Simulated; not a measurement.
**CH3AlClNS: single points with varied inputs**

Aim: run CH3AlClNS under a spread of inputs, and see what each costs and gives.

Computed with an electronic-structure code, Gaussian basis. Level: the settings change from run to run.

## (1) The relaxed structure

The structure was relaxed beforehand with PBE0-D4 in a triple-zeta def2 set.

SMILES `N=[CH][Al]([SH])[Cl]`, 8 atoms, charge 0, spin multiplicity 1.

Atoms are counted from 1 here; the program's logs count them from 0.

Bond lengths: N1–C2 1.273 Å, N1–H6 1.024 Å, C2–Al3 1.968 Å, C2–H7 1.097 Å, Al3–S4 2.174 Å, Al3–Cl5 2.092 Å, S4–H8 1.345 Å. Angles: C2–N1–H6 112.4°, N1–C2–Al3 122.8°, N1–C2–H7 115.1°, Al3–C2–H7 122.1°, C2–Al3–S4 116.2°, C2–Al3–Cl5 123.3°, S4–Al3–Cl5 120.5°, Al3–S4–H8 91.9°.

Coordinates:

```
N     0.11722    1.21595    1.73130
C     0.76750    0.99932    0.65900
Al    0.19462   -0.31787   -0.68670
S    -1.64081   -1.39775   -0.25078
Cl    1.25476   -0.69540   -2.45080
H    -0.72129    0.63253    1.80312
H     1.67623    1.60171    0.53613
H    -1.55613   -2.09569   -1.39698
```

## (2) r2SCAN/x2c-TZVPPall

Set apart from the defaults: charge -1, multiplicity 2, atoms shaken by 0.03 Å, density fitting with cc-pVTZ-jkfit, a point charge of -1.00 e beside it, D3(BJ) with three-body dispersion, high accuracy, the search for lower states set to off.

in.yaml reads:

```yaml
crystal:
  periodic: [false, false, false]
  atoms:
    - {symbol: N, position_ang: [0.131129, 1.262928, 1.784269]}
    - {symbol: C, position_ang: [0.698240, 0.965521, 0.608526]}
    - {symbol: Al, position_ang: [0.170341, -0.356865, -0.637651]}
    - {symbol: S, position_ang: [-1.612412, -1.386994, -0.308564]}
    - {symbol: Cl, position_ang: [1.249779, -0.662307, -2.457310]}
    - {symbol: H, position_ang: [-0.761422, 0.667945, 1.773907]}
    - {symbol: H, position_ang: [1.615397, 1.572101, 0.548777]}
    - {symbol: H, position_ang: [-1.533044, -2.073361, -1.450006]}
basis:
  gaussian: {orbitals: x2c-TZVPPall, fitting: {mean_field: cc-pVTZ-jkfit}, point_charges: [{charge: -1.00, position_ang: [4.829, -0.909, 0.620]}]}
total_charge: -1
magnetization: {spin_polarized: true, initial_magnetization: 1}
hamiltonian: {xc: {name: r2SCAN}, dispersion: d3bjatm}
accuracy: high
scf: {lower_state_search: off}
output: {forces: true}
```

The run is started by

```bash
$ dft run in.yaml --threads 2 --pin off --events-out ev --progress --plain --max-ram 4352MiB
```

The program printed:

```text
Functional definition: r2SCAN
  name "r2SCAN"
  cite "Furness, Kaplan, Ning, Perdew & Sun, J. Phys. Chem. Lett. 11, 8208 (2020) doi:10.1021/acs.jpclett.0c02405"
  cite "Furness, Kaplan, Ning, Perdew & Sun, J. Phys. Chem. Lett. 11, 9248 (2020) doi:10.1021/acs.jpclett.0c03077"
  parent r2scan
  parameter k0 = 0.174
  parameter k1 = 0.065
  parameter a1 = 4.9479
  exchange = r2scan_x(k0 = k0, k1 = k1, a1 = a1)
  correlation = r2scan_c
these checks for a lower state are left out or cut short: stability, starts, cluster_reference, orbital_swaps, neighbouring_geometries, increment
611 factors; integrals over basis functions are off by at most 1.4e0 eV
mean field evaluation 1: about -32602.0655 eV, gradient 4.0e1 eV
mean field evaluation 2: about -32451.5904 eV, gradient 1.3e2 eV
mean field evaluation 4: about -32609.3684 eV, gradient 1.6e1 eV
mean field evaluation 8: about -32610.5827 eV, gradient 3.2e-1 eV
mean field evaluation 16: about -32610.5847 eV, gradient 2.2e-3 eV
mean field -32610.58467406 eV, -1198.4168825236 hartree, gradient 4.0e-8 eV, S^2 0.762336; 0 other end points of the search recorded, 0 dependent functions left out
the calculation of the forces begins
reference -32610.58467764 eV, -1198.4168826549 hartree; 32, 31 occupied and 198, 199 virtual orbitals, 611 factors
Total energy: -32610.64724623 eV, -1198.4191820085 hartree
Relativity: scalar
Atom 0 at     0.131129     1.262928     1.784269 Å, force    -1.970224    -1.144153    -0.393839 eV/Å
Atom 1 at     0.698240     0.965521     0.608526 Å, force     0.497762     0.801205     0.821989 eV/Å
Atom 2 at     0.170341    -0.356865    -0.637651 Å, force     2.462411     1.798429    -0.142282 eV/Å
Atom 3 at    -1.612412    -1.386994    -0.308564 Å, force    -2.435158    -1.364219     0.515784 eV/Å
Atom 4 at     1.249779    -0.662307    -2.457310 Å, force    -0.024140    -0.263736    -0.587446 eV/Å
Atom 5 at    -0.761422     0.667945     1.773907 Å, force     0.918707     0.817510     0.594795 eV/Å
Atom 6 at     1.615397     1.572101     0.548777 Å, force     0.154030    -0.426960    -0.676089 eV/Å
Atom 7 at    -1.533044    -2.073361    -1.450006 Å, force     0.022890    -0.118706    -0.187903 eV/Å
Dipole moment:     0.142989    -0.747874    -0.668808 e Å
Checks for a lower state left out: stability, starts, cluster_reference, orbital_swaps, neighbouring_geometries, increment
```

Run time: 7.5 s. Hardware: 2 threads of AMD EPYC 9R45, shared host; peak memory 0.36 GiB.

Largest force 3.053 eV/Å, ⟨S²⟩ 0.762.

## (3) PBE0/def2-mTZVPP

This run has atoms shaken by 0.08 Å, D3(BJ) dispersion.

in.yaml reads:

```yaml
crystal:
  periodic: [false, false, false]
  atoms:
    - {symbol: N, position_ang: [0.164856, 1.195772, 1.685570]}
    - {symbol: C, position_ang: [0.813691, 0.974477, 0.616212]}
    - {symbol: Al, position_ang: [0.165538, -0.221025, -0.780950]}
    - {symbol: S, position_ang: [-1.630505, -1.271444, -0.176304]}
    - {symbol: Cl, position_ang: [1.239884, -0.517441, -2.511176]}
    - {symbol: H, position_ang: [-0.812369, 0.699488, 1.777162]}
    - {symbol: H, position_ang: [1.549504, 1.676019, 0.552940]}
    - {symbol: H, position_ang: [-1.566136, -2.128970, -1.411137]}
basis:
  gaussian: {orbitals: def2-mTZVPP}
hamiltonian: {xc: {name: PBE0}, dispersion: d3bj}
```

Same command.

The program printed:

```text
Functional definition: PBE0
  name "PBE0"
  cite "Adamo & Barone, J. Chem. Phys. 110, 6158 (1999) doi:10.1063/1.478522"
  cite "Perdew, Burke & Ernzerhof, Phys. Rev. Lett. 77, 3865 (1996) doi:10.1103/PhysRevLett.77.3865"
  parent pbe
  parameter a = 0.25
  parameter kappa = 0.804
  parameter beta = 0.06672455060314922
  exchange = (1 - a)*pbe_x(kappa = kappa, mu = beta*pi^2/3) + a*exact_x
  correlation = pbe_c(beta = beta)
1288 factors; their error is unknown
mean field evaluation 1: about -32514.3219 eV, gradient 4.9e1 eV
mean field evaluation 2: about -32504.7525 eV, gradient 7.7e1 eV
mean field evaluation 4: about -32519.7786 eV, gradient 6.2e0 eV
mean field evaluation 8: about -32519.8586 eV, gradient 1.4e-1 eV
mean field evaluation 16: about -32520.0297 eV, gradient 2.5e-4 eV
mean field -32520.02967601 eV, -1195.0890477255 hartree, gradient 4.8e-5 eV, S^2 0.000000; 0 other end points of the search recorded, 0 dependent functions left out
reference -32520.02970327 eV, -1195.0890487273 hartree; 31, 31 occupied and 103, 103 virtual orbitals, 1288 factors
Total energy: -32520.22885839 eV, -1195.0963675431 hartree
```

Run time: 1 s. Hardware: 2 threads of AMD EPYC 9R45, shared host; peak memory 0.28 GiB.

## (4) wB97X/6-31G

Options: unrestricted orbitals, the search for lower states set to full.

in.yaml reads:

```yaml
crystal:
  periodic: [false, false, false]
  atoms:
    - {symbol: N, position_ang: [0.117217, 1.215949, 1.731302]}
    - {symbol: C, position_ang: [0.767504, 0.999318, 0.658999]}
    - {symbol: Al, position_ang: [0.194617, -0.317869, -0.686699]}
    - {symbol: S, position_ang: [-1.640806, -1.397752, -0.250775]}
    - {symbol: Cl, position_ang: [1.254759, -0.695399, -2.450798]}
    - {symbol: H, position_ang: [-0.721290, 0.632528, 1.803117]}
    - {symbol: H, position_ang: [1.676234, 1.601715, 0.536130]}
    - {symbol: H, position_ang: [-1.556134, -2.095689, -1.396976]}
basis:
  gaussian: {orbitals: 6-31G}
magnetization: {spin_polarized: true, initial_magnetization: 0}
hamiltonian: {xc: {name: wB97X}}
scf: {lower_state_search: full}
output: {forces: true}
```

Launched as before.

The program printed:

```text
Functional definition: wB97X
  name "wB97X"
  cite "Chai & Head-Gordon, J. Chem. Phys. 128, 084106 (2008) doi:10.1063/1.2834918"
  cite "Becke, J. Chem. Phys. 107, 8554 (1997) doi:10.1063/1.475007"
  parameter omega = 0.3/bohr
  parameter cx = 0.157706
  parameter cx1 = 0.726479
  parameter cx2 = 1.04760
  parameter cx3 = -5.70635
  parameter cx4 = 13.2794
  parameter css1 = -4.33879
  parameter css2 = 18.2308
  parameter css3 = -31.7430
  parameter css4 = 17.2901
  parameter cos1 = 2.37031
  parameter cos2 = -11.3995
  parameter cos3 = 6.58405
  parameter cos4 = -3.78132
  # The coefficients of nought are those of the uniform gas.
  exchange = spin_sum(e_x_unif_sr(omega)*poly(b97_u_x, 1 - cx, cx1, cx2, cx3, cx4)) + cx*exact_x_sr(omega)
      + exact_x_lr(omega)
  correlation = spin_sum(e_c_pw_same_spin*poly(b97_u_same, 1, css1, css2, css3, css4))
      + integral(e_c_pw_opposite_spin*poly(b97_u_opposite, 1, cos1, cos2, cos3, cos4))
773 factors; integrals over basis functions are off by at most 2.7e-4 eV
275 factors; integrals over basis functions are off by at most 3.6e-6 eV
mean field evaluation 1: about -32523.9255 eV, gradient 2.5e1 eV
mean field evaluation 2: about -32523.9923 eV, gradient 2.5e1 eV
mean field evaluation 4: about -32527.4781 eV, gradient 3.8e0 eV
mean field evaluation 8: about -32527.5583 eV, gradient 8.2e-2 eV
mean field evaluation 16: about -32527.5584 eV, gradient 3.5e-5 eV
mean field -32527.55838929 eV, -1195.3657228355 hartree, gradient 3.5e-5 eV, S^2 0.000000; 0 other end points of the search recorded, 0 dependent functions left out
the calculation of the forces begins
reference -32527.55835757 eV, -1195.3657216698 hartree; 31, 31 occupied and 32, 32 virtual orbitals, 773 factors
Total energy: -32527.55835757 eV, -1195.3657216698 hartree
Atom 0 at     0.117217     1.215949     1.731302 Å, force    -0.532941     0.127935     0.802011 eV/Å
Atom 1 at     0.767504     0.999318     0.658999 Å, force     0.877650     0.091214    -0.860870 eV/Å
Atom 2 at     0.194617    -0.317869    -0.686699 Å, force     0.200659     0.894479     1.119926 eV/Å
Atom 3 at    -1.640806    -1.397752    -0.250775 Å, force    -0.474912    -0.084554     0.407326 eV/Å
Atom 4 at     1.254759    -0.695399    -2.450798 Å, force     0.702661    -0.295226    -1.237440 eV/Å
Atom 5 at    -0.721290     0.632528     1.803117 Å, force    -0.338735    -0.016505     0.361100 eV/Å
Atom 6 at     1.676234     1.601715     0.536130 Å, force    -0.120360    -0.174516    -0.127700 eV/Å
Atom 7 at    -1.556134    -2.095689    -1.396976 Å, force    -0.314023    -0.542827    -0.464352 eV/Å
Dipole moment:    -0.031824    -0.148577    -0.188888 e Å
```

Run time: 3.3 s. Hardware: 2 threads of AMD EPYC 9R45, shared host; peak memory 0.35 GiB.

Largest force 1.453 eV/Å, dipole 1.16 D, ⟨S²⟩ 0.000.

## (5) revPBE/aug-cc-pVDZ

Set apart from the defaults: atoms shaken by 0.15 Å, D3(BJ) with three-body dispersion, high accuracy.

in.yaml reads:

```yaml
crystal:
  periodic: [false, false, false]
  atoms:
    - {symbol: N, position_ang: [0.234364, 1.196567, 1.693795]}
    - {symbol: C, position_ang: [0.940663, 1.062333, 0.646268]}
    - {symbol: Al, position_ang: [0.064531, -0.463524, -0.755178]}
    - {symbol: S, position_ang: [-1.670469, -1.591244, -0.515752]}
    - {symbol: Cl, position_ang: [1.201360, -0.825874, -2.563446]}
    - {symbol: H, position_ang: [-0.706047, 0.528682, 1.752111]}
    - {symbol: H, position_ang: [1.915040, 1.855663, 0.379043]}
    - {symbol: H, position_ang: [-1.525981, -1.996953, -1.447484]}
basis:
  gaussian: {orbitals: aug-cc-pVDZ}
hamiltonian: {xc: {name: revPBE}, dispersion: d3bjatm}
accuracy: high
```

Launched as before.

The program printed:

```text
Functional definition: revPBE
  name "revPBE"
  cite "Zhang & Yang, Phys. Rev. Lett. 80, 890 (1998) doi:10.1103/PhysRevLett.80.890"
  cite "Perdew, Burke & Ernzerhof, Phys. Rev. Lett. 77, 3865 (1996) doi:10.1103/PhysRevLett.77.3865"
  parameter kappa = 1.245
  parameter beta = 0.06672455060314922
  exchange = pbe_x(kappa = kappa, mu = beta*pi^2/3)
  correlation = pbe_c(beta = beta)
3093 factors; integrals over basis functions are off by at most 3.3e-9 eV
mean field evaluation 1: about -32512.5951 eV, gradient 6.4e1 eV
mean field evaluation 2: about -32417.7630 eV, gradient 1.6e2 eV
mean field evaluation 4: about -32522.1504 eV, gradient 2.5e1 eV
mean field evaluation 8: about -32523.5688 eV, gradient 1.8e-1 eV
mean field evaluation 16: about -32523.5663 eV, gradient 7.0e-5 eV
mean field -32523.56629001 eV, -1195.2190158929 hartree, gradient 1.7e-8 eV, S^2 0.000000; 0 other end points of the search recorded, 0 dependent functions left out
reference -32523.56629853 eV, -1195.2190162058 hartree; 31, 31 occupied and 123, 123 virtual orbitals, 3093 factors
Total energy: -32524.03864115 eV, -1195.2363744769 hartree
```

Wall time 4.6 s (2 threads of AMD EPYC 9R45, shared host); peak memory 0.65 GiB.

## (6) B2GP-PLYP/cc-pVTZ-DK

Set apart from the defaults: atoms shaken by 0.08 Å, a grid of angular degree 11, relativity set to scalar.

in.yaml reads:

```yaml
crystal:
  periodic: [false, false, false]
  atoms:
    - {symbol: N, position_ang: [0.157606, 1.234690, 1.798378]}
    - {symbol: C, position_ang: [0.805101, 0.945500, 0.565537]}
    - {symbol: Al, position_ang: [0.195692, -0.234791, -0.695048]}
    - {symbol: S, position_ang: [-1.664019, -1.387462, -0.258076]}
    - {symbol: Cl, position_ang: [1.204017, -0.791206, -2.413467]}
    - {symbol: H, position_ang: [-0.650351, 0.678077, 1.696780]}
    - {symbol: H, position_ang: [1.612506, 1.705208, 0.565402]}
    - {symbol: H, position_ang: [-1.582608, -2.149768, -1.388383]}
basis:
  gaussian: {orbitals: cc-pVTZ-DK, final_grid: {core_spheres: 5, valence_spheres: 4, degree: 11}}
hamiltonian: {xc: {name: B2GP-PLYP}, pseudopotentials: {relativity: scalar}}
output: {forces: true}
```

Launched as before.

The program printed:

```text
Functional definition: B2GP-PLYP
  name "B2GP-PLYP"
  cite "Karton, Tarnopolsky, Lamère, Schatz & Martin, J. Phys. Chem. A 112, 12868 (2008) doi:10.1021/jp801805p"
  cite "Becke, Phys. Rev. A 38, 3098 (1988) doi:10.1103/PhysRevA.38.3098"
  cite "Lee, Yang & Parr, Phys. Rev. B 37, 785 (1988) doi:10.1103/PhysRevB.37.785"
  parameter a = 0.65
  parameter c = 0.36
  exchange = (1 - a)*b88_x + a*exact_x
  correlation = (1 - c)*lyp_c + c*(mp2_os + mp2_ss)
1198 factors; integrals over basis functions are off by at most 1.0e-3 eV
mean field evaluation 1: about -32587.2351 eV, gradient 3.5e1 eV
mean field evaluation 2: about -32587.4164 eV, gradient 3.5e1 eV
mean field evaluation 4: about -32590.2177 eV, gradient 7.6e0 eV
mean field evaluation 8: about -32590.3673 eV, gradient 4.7e-1 eV
mean field evaluation 16: about -32590.3685 eV, gradient 7.6e-4 eV
mean field -32590.36853355 eV, -1197.6739530628 hartree, gradient 3.4e-6 eV, S^2 0.000000; 0 other end points of the search recorded, 0 dependent functions left out; unrestricted orbitals would lower it
17 core orbitals not correlated: weight in the atoms' cores, before any rotation towards them, 1.000 or more for the frozen orbitals, at most 0.000 for the correlated occupied ones
reference -32590.36863266 eV, -1197.6739567048 hartree; 14, 14 occupied and 173, 173 virtual orbitals, 1198 factors
second order -25.61589340 eV of doubles, -0.00000000 eV of singles
the calculation of the forces begins
Total energy: -32599.59035428 eV, -1198.0128487238 hartree
Relativity: scalar
Atom 0 at     0.157606     1.234690     1.798378 Å, force     2.720606    -0.835915    -4.983415 eV/Å
Atom 1 at     0.805101     0.945500     0.565537 Å, force    -0.391689     4.515461     6.251455 eV/Å
Atom 2 at     0.195692    -0.234791    -0.695048 Å, force    -1.502721    -2.065005    -0.984845 eV/Å
Atom 3 at    -1.664019    -1.387462    -0.258076 Å, force     0.448166     0.049570    -0.529563 eV/Å
Atom 4 at     1.204017    -0.791206    -2.413467 Å, force     0.355828     0.055819    -0.429711 eV/Å
Atom 5 at    -0.650351     0.678077     1.696780 Å, force    -1.720276    -1.083917     0.875493 eV/Å
Atom 6 at     1.612506     1.705208     0.565402 Å, force     0.076337    -1.071443    -0.725677 eV/Å
Atom 7 at    -1.582608    -2.149768    -1.388383 Å, force     0.013749     0.435431     0.526262 eV/Å
Dipole moment:     0.014749    -0.039867    -0.264612 e Å
```

Run time: 4.5 s. Hardware: 2 threads of AMD EPYC 9R45, shared host; peak memory 0.62 GiB.

Largest force 7.722 eV/Å, dipole 1.29 D.

[end of part 1 of 2]
